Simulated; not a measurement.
**[TaOF4]-: single points with varied inputs**

Aim: run [TaOF4]- under a spread of inputs, and see what each costs and gives.

Method: the settings change from run to run; program: unnamed code, Gaussian basis.

## Step 1: The geometry

The structure was relaxed beforehand with r2SCAN-D4/def2-SVPD. Ta takes a core potential in def2 sets; no spin-orbit term is included.

6 atoms, charge -1, spin multiplicity 1.

Atoms are counted from 1 here; the program's logs count them from 0.

Bond lengths: Ta1–O2 1.748 Å, Ta1–F3 1.947 Å, Ta1–F4 1.947 Å, Ta1–F5 1.947 Å, Ta1–F6 1.947 Å. Angles: O2–Ta1–F3 105.7°, O2–Ta1–F4 105.7°, O2–Ta1–F5 105.7°, O2–Ta1–F6 105.7°, F3–Ta1–F4 85.8°, F3–Ta1–F5 148.6°, F3–Ta1–F6 85.8°, F4–Ta1–F5 85.8°, F4–Ta1–F6 148.6°, F5–Ta1–F6 85.8°.

Geometry (Å):

```xyz
6

Ta    0.0001   -0.0002    0.0599
O     0.0031   -0.0067    1.8074
F     1.8739    0.0134   -0.4700
F    -0.0126    1.8764   -0.4599
F    -1.8754   -0.0099   -0.4637
F     0.0110   -1.8729   -0.4738
```

## Step 2: revPBE0/def2-TZVPD

Set apart from the defaults: multiplicity 3, D3(BJ) with three-body dispersion.

in.yaml

```yaml
crystal:
  periodic: [false, false, false]
  atoms:
    - {symbol: Ta, position_ang: [0.000117, -0.000193, 0.059930]}
    - {symbol: O, position_ang: [0.003062, -0.006742, 1.807435]}
    - {symbol: F, position_ang: [1.873858, 0.013370, -0.470018]}
    - {symbol: F, position_ang: [-0.012619, 1.876395, -0.459871]}
    - {symbol: F, position_ang: [-1.875425, -0.009946, -0.463699]}
    - {symbol: F, position_ang: [0.011007, -1.872885, -0.473786]}
basis:
  gaussian: {orbitals: def2-TZVPD}
total_charge: -1
magnetization: {spin_polarized: true, initial_magnetization: 2}
hamiltonian: {xc: {name: revPBE0}, dispersion: d3bjatm}
scf: {omitted_lower_state_checks: [starts]}
output: {forces: true}
```

The run is started by

```sh
dft run in.yaml --threads 4 --pin off --events-out ev --progress --plain --max-ram 3916MiB
```

The log of the run:

```text
Functional definition: revPBE0
  name "revPBE0"
  cite "Zhang & Yang, Phys. Rev. Lett. 80, 890 (1998) doi:10.1103/PhysRevLett.80.890"
  cite "Adamo & Barone, J. Chem. Phys. 110, 6158 (1999) doi:10.1063/1.478522"
  cite "Perdew, Burke & Ernzerhof, Phys. Rev. Lett. 77, 3865 (1996) doi:10.1103/PhysRevLett.77.3865"
  parameter a = 0.25
  parameter kappa = 1.245
  parameter beta = 0.06672455060314922
  exchange = (1 - a)*pbe_x(kappa = kappa, mu = beta*pi^2/3) + a*exact_x
  correlation = pbe_c(beta = beta)
these checks for a lower state are left out or cut short: starts
1407 factors; their error is unknown
mean field evaluation 1: about -14460.0839 eV, gradient 4.7e1 eV
mean field evaluation 2: about -14289.0947 eV, gradient 1.8e2 eV
mean field evaluation 4: about -14462.1772 eV, gradient 5.0e1 eV
mean field evaluation 8: about -14471.8087 eV, gradient 2.9e0 eV
mean field evaluation 16: about -14471.8992 eV, gradient 9.0e-3 eV
mean field evaluation 32: about -14471.9061 eV, gradient 1.8e-5 eV
mean field -14471.90605836 eV, -531.8327382343 hartree, gradient 4.4e-8 eV, S^2 2.004265; 0 other end points of the search recorded, 0 dependent functions left out
the calculation of the forces begins
reference -14471.90611465 eV, -531.8327403031 hartree; 30, 28 occupied and 213, 215 virtual orbitals, 1407 factors
Total energy: -14472.11244177 eV, -531.8403226849 hartree
Atom 0 at     0.000117    -0.000193     0.059930 Å, force    -0.010924     0.023485    -6.372031 eV/Å
Atom 1 at     0.003062    -0.006742     1.807435 Å, force     0.013089    -0.028952     7.749126 eV/Å
Atom 2 at     1.873858     0.013370    -0.470018 Å, force     0.868167     0.000167    -0.345836 eV/Å
Atom 3 at    -0.012619     1.876395    -0.459871 Å, force    -0.012643     0.869912    -0.341001 eV/Å
Atom 4 at    -1.875425    -0.009946    -0.463699 Å, force    -0.869308     0.002675    -0.342825 eV/Å
Atom 5 at     0.011007    -1.872885    -0.473786 Å, force     0.011617    -0.867287    -0.347433 eV/Å
Dipole moment:     0.000668    -0.001361     0.379075 e Å
Checks for a lower state left out: starts
```

Run time: 36 s. Hardware: 4 threads of Arm Neoverse V2, shared host; peak memory 1.2 GiB.

Largest force 7.749 eV/Å, ⟨S²⟩ 2.004.

## Step 3: SPW92/def2-TZVPD

in.yaml, as its differences from that of step 2:

```diff
@@ -12,4 +12,3 @@
 total_charge: -1
-magnetization: {spin_polarized: true, initial_magnetization: 2}
-hamiltonian: {xc: {name: revPBE0}, dispersion: d3bjatm}
+hamiltonian: {xc: {name: SPW92}}
 scf: {omitted_lower_state_checks: [starts]}
```

The command is unchanged.

The log of the run:

```text
Functional definition: SPW92
  name "SPW92"
  cite "Dirac, Proc. Camb. Phil. Soc. 26, 376 (1930) doi:10.1017/S0305004100016108"
  cite "Slater, Phys. Rev. 81, 385 (1951) doi:10.1103/PhysRev.81.385"
  cite "Perdew & Wang, Phys. Rev. B 45, 13244 (1992) doi:10.1103/PhysRevB.45.13244"
  exchange = slater_x
  correlation = pw_c
these checks for a lower state are left out or cut short: starts
1338 factors; their error is unknown
mean field evaluation 1: about -14390.2132 eV, gradient 6.9e1 eV
mean field evaluation 2: about -14157.9576 eV, gradient 2.7e2 eV
mean field evaluation 4: about -14396.0329 eV, gradient 4.2e1 eV
mean field evaluation 8: about -14398.7691 eV, gradient 2.1e-1 eV
mean field evaluation 16: about -14398.7663 eV, gradient 9.6e-4 eV
mean field -14398.76634404 eV, -529.1449033089 hartree, gradient 3.8e-5 eV, S^2 0.000000; 0 other end points of the search recorded, 0 dependent functions left out
the calculation of the forces begins
reference -14398.76640111 eV, -529.1449054064 hartree; 29, 29 occupied and 214, 214 virtual orbitals, 1338 factors
Total energy: -14398.76640111 eV, -529.1449054064 hartree
Atom 0 at     0.000117    -0.000193     0.059930 Å, force    -0.000926     0.000748    -0.363600 eV/Å
Atom 1 at     0.003062    -0.006742     1.807435 Å, force    -0.000246     0.001050    -0.216276 eV/Å
Atom 2 at     1.873858     0.013370    -0.470018 Å, force    -0.528175    -0.003278     0.145904 eV/Å
Atom 3 at    -0.012619     1.876395    -0.459871 Å, force     0.004061    -0.528947     0.143062 eV/Å
Atom 4 at    -1.875425    -0.009946    -0.463699 Å, force     0.528722     0.002457     0.144056 eV/Å
Atom 5 at     0.011007    -1.872885    -0.473786 Å, force    -0.003437     0.527971     0.146854 eV/Å
Dipole moment:    -0.000381     0.000984    -0.245509 e Å
Checks for a lower state left out: starts
```

It took 1.8 s on 4 threads of Arm Neoverse V2, shared host.

Largest force 0.548 eV/Å.

## Step 4: wB97M-V/def2-TZVPD

Set apart from the defaults: density fitting with def2-universal-jkfit.

in.yaml, as its differences from that of step 3:

```diff
@@ -10,6 +10,5 @@
 basis:
-  gaussian: {orbitals: def2-TZVPD}
+  gaussian: {orbitals: def2-TZVPD, fitting: {mean_field: def2-universal-jkfit}}
 total_charge: -1
-hamiltonian: {xc: {name: SPW92}}
+hamiltonian: {xc: {name: wB97M-V}}
 scf: {omitted_lower_state_checks: [starts]}
-output: {forces: true}
```

Same command.

The log of the run:

```text
Functional definition: wB97M-V
  name "wB97M-V"
  cite "Mardirossian & Head-Gordon, J. Chem. Phys. 144, 214110 (2016) doi:10.1063/1.4952647"
  cite "Becke, J. Chem. Phys. 107, 8554 (1997) doi:10.1063/1.475007"
  cite "Vydrov & Van Voorhis, J. Chem. Phys. 133, 244103 (2010) doi:10.1063/1.3521275"
  # Of w^i u^j: cxij and so on, Table III.
  parameter omega = 0.3/bohr
  parameter cx = 0.15
  parameter cx01 = 1.007
  parameter cx10 = 0.259
  parameter css00 = 0.443
  parameter css04 = -1.437
  parameter css10 = -4.535
  parameter css20 = -3.390
  parameter css43 = 4.278
  parameter cos00 = 1.000
  parameter cos10 = 1.358
  parameter cos20 = 2.924
  parameter cos21 = -8.812
  parameter cos60 = -1.390
  parameter cos61 = 9.142
  parameter b = 6.0
  parameter c = 0.01
  gx(w, u) = 1 - cx + cx01*u + cx10*w
  gss(w, u) = css00 + css04*u^4 + css10*w + css20*w^2 + css43*w^4*u^3
  gos(w, u) = cos00 + cos10*w + (cos20 + cos21*u)*w^2 + (cos60 + cos61*u)*w^6
  exchange = spin_sum(e_x_unif_sr(omega)*gx(b97_w, b97_u_x)) + cx*exact_x_sr(omega) + exact_x_lr(omega)
  correlation = spin_sum(e_c_pw_mod_same_spin*gss(b97_w, b97_u_same))
      + integral(e_c_pw_mod_opposite_spin*gos(b97_w_opposite, b97_u_opposite)) + vv10(b, c)
these checks for a lower state are left out or cut short: starts
612 factors; integrals over basis functions are off by at most 1.6e0 eV
612 factors; integrals over basis functions are off by at most 1.1e-4 eV
mean field evaluation 1: about -14469.8590 eV, gradient 6.9e1 eV
mean field evaluation 2: about -14432.0804 eV, gradient 1.7e2 eV
mean field evaluation 4: about -14478.9663 eV, gradient 9.9e0 eV
mean field evaluation 8: about -14479.1094 eV, gradient 1.0e-1 eV
mean field evaluation 16: about -14479.1095 eV, gradient 1.2e-5 eV
mean field -14479.10945191 eV, -532.0974580647 hartree, gradient 1.2e-5 eV, S^2 0.000000; 0 other end points of the search recorded, 0 dependent functions left out
reference -14479.10952290 eV, -532.0974606738 hartree; 29, 29 occupied and 214, 214 virtual orbitals, 612 factors
Total energy: -14479.10952290 eV, -532.0974606738 hartree
Checks for a lower state left out: starts
```

Run time: 9.5 s. Hardware: 4 threads of Arm Neoverse V2, shared host; peak memory 0.78 GiB.

## Step 5: LC-wPBE/def2-SVP

This run has density fitting with def2-universal-jkfit, finite nuclei.

in.yaml, as its differences from that of step 4:

```diff
@@ -10,5 +10,5 @@
 basis:
-  gaussian: {orbitals: def2-TZVPD, fitting: {mean_field: def2-universal-jkfit}}
+  gaussian: {orbitals: def2-SVP, fitting: {mean_field: def2-universal-jkfit}, nuclear_model: gaussian}
 total_charge: -1
-hamiltonian: {xc: {name: wB97M-V}}
-scf: {omitted_lower_state_checks: [starts]}
+hamiltonian: {xc: {name: LC-wPBE}}
+output: {forces: true}
```

Same command.

The log of the run:

```text
Functional definition: LC-wPBE
  name "LC-wPBE"
  cite "Vydrov & Scuseria, J. Chem. Phys. 125, 234109 (2006) doi:10.1063/1.2409292"
  cite "Heyd & Scuseria, J. Chem. Phys. 120, 7274 (2004) doi:10.1063/1.1668634"
  cite "Ernzerhof & Perdew, J. Chem. Phys. 109, 3313 (1998) doi:10.1063/1.476928"
  cite "Perdew, Burke & Ernzerhof, Phys. Rev. Lett. 77, 3865 (1996) doi:10.1103/PhysRevLett.77.3865"
  parent pbe
  parameter omega = 0.4/bohr
  exchange = pbe_x_sr(omega) + exact_x_lr(omega)
  correlation = pbe_c
612 factors; integrals over basis functions are off by at most 9.2e-2 eV
612 factors; integrals over basis functions are off by at most 1.3e-6 eV
mean field evaluation 1: about -14452.1794 eV, gradient 6.7e1 eV
mean field evaluation 2: about -14420.9351 eV, gradient 1.5e2 eV
mean field evaluation 4: about -14461.1558 eV, gradient 7.6e0 eV
mean field evaluation 8: about -14461.2476 eV, gradient 5.2e-2 eV
mean field evaluation 16: about -14461.2476 eV, gradient 3.4e-5 eV
mean field -14461.24759650 eV, -531.4410469857 hartree, gradient 3.4e-5 eV, S^2 0.000000; 0 other end points of the search recorded, 0 dependent functions left out
the calculation of the forces begins
reference -14461.24759651 eV, -531.4410469861 hartree; 29, 29 occupied and 73, 73 virtual orbitals, 612 factors
Total energy: -14461.24759651 eV, -531.4410469861 hartree
Atom 0 at     0.000117    -0.000193     0.059930 Å, force     0.001265    -0.004309     0.962858 eV/Å
Atom 1 at     0.003062    -0.006742     1.807435 Å, force    -0.002022     0.005042    -1.276115 eV/Å
Atom 2 at     1.873858     0.013370    -0.470018 Å, force    -0.514672    -0.002859     0.079224 eV/Å
Atom 3 at    -0.012619     1.876395    -0.459871 Å, force     0.003938    -0.515078     0.076455 eV/Å
Atom 4 at    -1.875425    -0.009946    -0.463699 Å, force     0.515009     0.002578     0.077425 eV/Å
Atom 5 at     0.011007    -1.872885    -0.473786 Å, force    -0.003517     0.514626     0.080153 eV/Å
Dipole moment:    -0.000425     0.001105    -0.274953 e Å
```

Wall time 1.2 s (4 threads of Arm Neoverse V2, shared host).

Largest force 1.276 eV/Å.

## Step 6: All runs side by side

```tsv
level	charge	multiplicity	geometry	functions	energy (eV)	time
revPBE0/def2-TZVPD	-1	3	relaxed	243	-14472.112	36 s
SPW92/def2-TZVPD	-1	1	relaxed	243	-14398.766	1.8 s
wB97M-V/def2-TZVPD	-1	1	relaxed	243	-14479.110	9.5 s
LC-wPBE/def2-SVP	-1	1	relaxed	102	-14461.248	1.2 s
```

## Step 7: What came out

| quantity | value |
| --- | --- |
| runs | 4 |
| quickest | LC-wPBE/def2-SVP, 1.2 s |
| slowest | revPBE0/def2-TZVPD, 36 s |
| spread of total energies, same state and geometry | 80.3 eV |

What this shows: Run time spans a factor of 30, from LC-wPBE/def2-SVP to revPBE0/def2-TZVPD. The jobs differ in tasks and options as well as level. The totals spread over 80 eV; they can't be compared across methods or bases. At the r2SCAN-D4/def2-SVPD geometry and in the same state, runs without warnings or point charges leave forces up to 1.28 eV/Å (LC-wPBE/def2-SVP).
